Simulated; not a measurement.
# C6H11ClO2: one molecule under many settings, part 2 of 2

Gaussian basis; the settings change from run to run. The steps go on from the part before.

### 9 wB97X-V/def2-SVPD

Contents of in.yaml:

```yaml
crystal:
  periodic: [false, false, false]
  atoms:
    - {symbol: C, position_ang: [-1.984006, -1.644325, -2.036989]}
    - {symbol: C, position_ang: [-1.375150, -1.995906, -0.702175]}
    - {symbol: O, position_ang: [-1.229494, -0.835439, 0.129253]}
    - {symbol: C, position_ang: [-0.129893, -0.099051, -0.060030]}
    - {symbol: O, position_ang: [0.733232, -0.369154, -0.852974]}
    - {symbol: C, position_ang: [-0.134367, 1.109314, 0.838464]}
    - {symbol: C, position_ang: [1.170800, 1.885970, 0.822479]}
    - {symbol: C, position_ang: [2.294701, 1.119222, 1.481869]}
    - {symbol: Cl, position_ang: [3.793751, 2.085018, 1.525468]}
    - {symbol: H, position_ang: [-1.320453, -0.991149, -2.605028]}
    - {symbol: H, position_ang: [-2.146264, -2.554315, -2.619329]}
    - {symbol: H, position_ang: [-2.946946, -1.146677, -1.906041]}
    - {symbol: H, position_ang: [-2.023651, -2.660765, -0.130865]}
    - {symbol: H, position_ang: [-0.397996, -2.465358, -0.826053]}
    - {symbol: H, position_ang: [-0.406105, 0.786609, 1.848192]}
    - {symbol: H, position_ang: [-0.959612, 1.746377, 0.504047]}
    - {symbol: H, position_ang: [1.030046, 2.835487, 1.344444]}
    - {symbol: H, position_ang: [1.450783, 2.116653, -0.207429]}
    - {symbol: H, position_ang: [2.524721, 0.206383, 0.935695]}
    - {symbol: H, position_ang: [2.055930, 0.871095, 2.517012]}
basis:
  gaussian: {orbitals: def2-SVPD}
hamiltonian: {xc: {name: wB97X-V}}
output: {forces: true}
```

Launch:

```sh
$ dft run in.yaml --threads 4 --pin off --events-out ev --progress --plain --max-ram 66560MiB --backend cuda --devices 0, --max-vram 37GiB
```

Output:

```text
Functional definition: wB97X-V
  name "wB97X-V"
  cite "Mardirossian & Head-Gordon, Phys. Chem. Chem. Phys. 16, 9904 (2014) doi:10.1039/C3CP54374A"
  cite "Becke, J. Chem. Phys. 107, 8554 (1997) doi:10.1063/1.475007"
  cite "Vydrov & Van Voorhis, J. Chem. Phys. 133, 244103 (2010) doi:10.1063/1.3521275"
  parameter omega = 0.3/bohr
  parameter cx = 0.167
  parameter cx1 = 0.603
  parameter cx2 = 1.194
  parameter css0 = 0.556
  parameter css1 = -0.257
  parameter cos0 = 1.219
  parameter cos1 = -1.850
  parameter b = 6.0
  parameter c = 0.01
  exchange = spin_sum(e_x_unif_sr(omega)*poly(b97_u_x, 1 - cx, cx1, cx2)) + cx*exact_x_sr(omega) + exact_x_lr(omega)
  correlation = spin_sum(e_c_pw_same_spin*poly(b97_u_same, css0, css1))
      + integral(e_c_pw_opposite_spin*poly(b97_u_opposite, cos0, cos1)) + vv10(b, c)
2364 factors; their error is unknown
884 factors; integrals over basis functions are off by at most 2.3e-5 eV
mean field evaluation 1: about -22997.2519 eV, gradient 5.6e1 eV
mean field evaluation 2: about -22997.9924 eV, gradient 5.7e1 eV
mean field evaluation 4: about -23003.4441 eV, gradient 3.4e0 eV
mean field evaluation 8: about -23003.4775 eV, gradient 6.4e-2 eV
mean field evaluation 16: about -23003.4427 eV, gradient 2.0e-4 eV
mean field -23003.44271500 eV, -845.3609274827 hartree, gradient 3.8e-5 eV, S^2 0.000000; 0 other end points of the search recorded, 0 dependent functions left out
the calculation of the forces begins
reference -23003.44271175 eV, -845.3609273633 hartree; 40, 40 occupied and 241, 241 virtual orbitals, 2364 factors
Total energy: -23003.44271175 eV, -845.3609273633 hartree
Atom 0 at    -1.984006    -1.644325    -2.036989 Å, force    -0.012684     0.012807    -0.030581 eV/Å
Atom 1 at    -1.375150    -1.995906    -0.702175 Å, force    -0.088143     0.008149     0.071708 eV/Å
Atom 2 at    -1.229494    -0.835439     0.129253 Å, force    -0.066708    -0.060226     0.012351 eV/Å
Atom 3 at    -0.129893    -0.099051    -0.060030 Å, force    -0.259448     0.143204     0.287211 eV/Å
Atom 4 at     0.733232    -0.369154    -0.852974 Å, force     0.372376    -0.158393    -0.376525 eV/Å
Atom 5 at    -0.134367     1.109314     0.838464 Å, force     0.042014     0.085527    -0.005599 eV/Å
Atom 6 at     1.170800     1.885970     0.822479 Å, force    -0.022911     0.010227     0.018099 eV/Å
Atom 7 at     2.294701     1.119222     1.481869 Å, force     0.091595     0.065535     0.009338 eV/Å
Atom 8 at     3.793751     2.085018     1.525468 Å, force     0.207912     0.132352     0.003694 eV/Å
Atom 9 at    -1.320453    -0.991149    -2.605028 Å, force     0.185470     0.179890    -0.153339 eV/Å
Atom 10 at    -2.146264    -2.554315    -2.619329 Å, force    -0.031699    -0.235205    -0.144634 eV/Å
Atom 11 at    -2.946946    -1.146677    -1.906041 Å, force    -0.250398     0.130830     0.050947 eV/Å
Atom 12 at    -2.023651    -2.660765    -0.130865 Å, force    -0.159130    -0.182666     0.136248 eV/Å
Atom 13 at    -0.397996    -2.465358    -0.826053 Å, force     0.255056    -0.122292    -0.014704 eV/Å
Atom 14 at    -0.406105     0.786609     1.848192 Å, force    -0.072036    -0.098643     0.244121 eV/Å
Atom 15 at    -0.959612     1.746377     0.504047 Å, force    -0.199384     0.137542    -0.085383 eV/Å
Atom 16 at     1.030046     2.835487     1.344444 Å, force    -0.036916     0.246524     0.130753 eV/Å
Atom 17 at     1.450783     2.116653    -0.207429 Å, force     0.070684     0.067127    -0.281973 eV/Å
Atom 18 at     2.524721     0.206383     0.935695 Å, force     0.056054    -0.278945    -0.156540 eV/Å
Atom 19 at     2.055930     0.871095     2.517012 Å, force    -0.081702    -0.083343     0.284806 eV/Å
Dipole moment:    -0.765294    -0.262101     0.074235 e Å
```

It took 6.5 s on 1 × H100 (card shared with other runs) with 4 threads of AMD EPYC 7R13, shared host; peak host memory 1 GiB.

Largest force 0.553 eV/Å, dipole 3.90 D.

### 10 rPW86-PBE/cc-pVTZ-DK

Options: finite nuclei.

Edit in.yaml of step 9 so:

```diff
@@ -24,4 +24,4 @@
 basis:
-  gaussian: {orbitals: def2-SVPD}
-hamiltonian: {xc: {name: wB97X-V}}
+  gaussian: {orbitals: cc-pVTZ-DK, nuclear_model: gaussian}
+hamiltonian: {xc: {name: rPW86-PBE}}
 output: {forces: true}
```

The command is unchanged.

Output:

```text
Functional definition: rPW86-PBE
  name "rPW86-PBE"
  cite "Murray, Lee & Langreth, J. Chem. Theory Comput. 5, 2754 (2009) doi:10.1021/ct900365q"
  cite "Perdew, Burke & Ernzerhof, Phys. Rev. Lett. 77, 3865 (1996) doi:10.1103/PhysRevLett.77.3865"
  parent pbe
  exchange = rpw86_x
  correlation = pbe_c
2262 factors; their error is unknown
mean field evaluation 1: about -23076.7912 eV, gradient 1.0e2 eV
mean field evaluation 2: about -23034.5711 eV, gradient 1.7e2 eV
mean field evaluation 4: about -23099.2083 eV, gradient 2.4e1 eV
mean field evaluation 8: about -23100.2360 eV, gradient 4.3e-1 eV
mean field evaluation 16: about -23100.1741 eV, gradient 3.5e-3 eV
mean field -23100.17410697 eV, -848.9157405709 hartree, gradient 1.2e-5 eV, S^2 0.000000; 0 other end points of the search recorded, 0 dependent functions left out
the calculation of the forces begins
reference -23100.17425394 eV, -848.9157459719 hartree; 40, 40 occupied and 388, 388 virtual orbitals, 2262 factors
Total energy: -23100.17425394 eV, -848.9157459719 hartree
Relativity: scalar
Atom 0 at    -1.984006    -1.644325    -2.036989 Å, force    -0.113129     0.022774    -0.247170 eV/Å
Atom 1 at    -1.375150    -1.995906    -0.702175 Å, force    -0.030837    -0.681558    -0.181173 eV/Å
Atom 2 at    -1.229494    -0.835439     0.129253 Å, force    -0.835914     0.063786     0.670377 eV/Å
Atom 3 at    -0.129893    -0.099051    -0.060030 Å, force    -0.095186     0.545857     0.488578 eV/Å
Atom 4 at     0.733232    -0.369154    -0.852974 Å, force     1.077798    -0.289840    -0.955799 eV/Å
Atom 5 at    -0.134367     1.109314     0.838464 Å, force    -0.263938     0.114458     0.157783 eV/Å
Atom 6 at     1.170800     1.885970     0.822479 Å, force     0.003418     0.255160    -0.063495 eV/Å
Atom 7 at     2.294701     1.119222     1.481869 Å, force    -0.260926    -0.397779     0.090463 eV/Å
Atom 8 at     3.793751     2.085018     1.525468 Å, force     0.683600     0.390996     0.040377 eV/Å
Atom 9 at    -1.320453    -0.991149    -2.605028 Å, force     0.042421     0.050930    -0.064609 eV/Å
Atom 10 at    -2.146264    -2.554315    -2.619329 Å, force    -0.025942    -0.074013    -0.072745 eV/Å
Atom 11 at    -2.946946    -1.146677    -1.906041 Å, force    -0.088567     0.044669    -0.006505 eV/Å
Atom 12 at    -2.023651    -2.660765    -0.130865 Å, force    -0.054685    -0.072626     0.049059 eV/Å
Atom 13 at    -0.397996    -2.465358    -0.826053 Å, force     0.082146    -0.064821    -0.019902 eV/Å
Atom 14 at    -0.406105     0.786609     1.848192 Å, force    -0.033398     0.002934     0.109432 eV/Å
Atom 15 at    -0.959612     1.746377     0.504047 Å, force    -0.081977     0.079608     0.001473 eV/Å
Atom 16 at     1.030046     2.835487     1.344444 Å, force    -0.008669     0.095586     0.035184 eV/Å
Atom 17 at     1.450783     2.116653    -0.207429 Å, force     0.021776     0.034048    -0.088033 eV/Å
Atom 18 at     2.524721     0.206383     0.935695 Å, force     0.010820    -0.080398    -0.027123 eV/Å
Atom 19 at     2.055930     0.871095     2.517012 Å, force    -0.028812    -0.039770     0.083827 eV/Å
Dipole moment:    -0.720134    -0.251777     0.064822 e Å
```

Run time: 6 s. Hardware: 1 × H100 (card shared with other runs) with 4 threads of AMD EPYC 7R13, shared host; peak host memory 1 GiB.

Largest force 1.469 eV/Å, dipole 3.68 D.

### 11 All runs side by side

```csv
level,charge,multiplicity,geometry,functions,energy (eV),time
r2SCAN50/def2-TZVPD,0,1,relaxed,447,-23014.333,17 s
LC-wPBE/ANO-RCC-VTZP,1,2,shaken,428,-23042.964,29 s
SVWN5/cc-pVDZ,0,1,relaxed,185,-22890.073,1.8 s
wB97X-V/6-31G,0,1,relaxed,107,-23009.711,3.1 s
CCSD(T)/x2c-TZVPPall,0,1,relaxed,444,-23041.715,2.7 min
rPW86-PBE/def2-TZVPP,0,1,relaxed,444,-23056.033,7 s
CAM-B3LYP/ANO-RCC-VTZP,0,1,relaxed,428,-23063.699,15 s
wB97X-V/def2-SVPD,0,1,relaxed,281,-23003.443,6.5 s
rPW86-PBE/cc-pVTZ-DK,0,1,relaxed,428,-23100.174,6 s
```

### 12 Results

What follows sums up all 2 parts.

| quantity | value |
| --- | --- |
| runs | 9 |
| quickest | SVWN5/cc-pVDZ, 1.8 s |
| slowest | CCSD(T)/x2c-TZVPPall, 2.7 min |
| spread of total energies, same state and geometry | 210.1 eV |
| dipole, same state and geometry | 3.65 to 3.90 D |

Run time spans a factor of 91, from SVWN5/cc-pVDZ to CCSD(T)/x2c-TZVPPall. The jobs differ in tasks and options as well as level. The totals spread over 210 eV; they can't be compared across methods or bases. Some of these runs are scalar-relativistic and others not, which shifts the totals of all-electron atoms past neon by eV; core potentials, where a basis has them, take the core out of the total altogether. At the PBE0-D4/def2-TZVP geometry and in the same state, runs without warnings or point charges leave forces up to 1.47 eV/Å (rPW86-PBE/cc-pVTZ-DK). At that geometry and state the dipole changes by 7 % between the lowest and highest value.
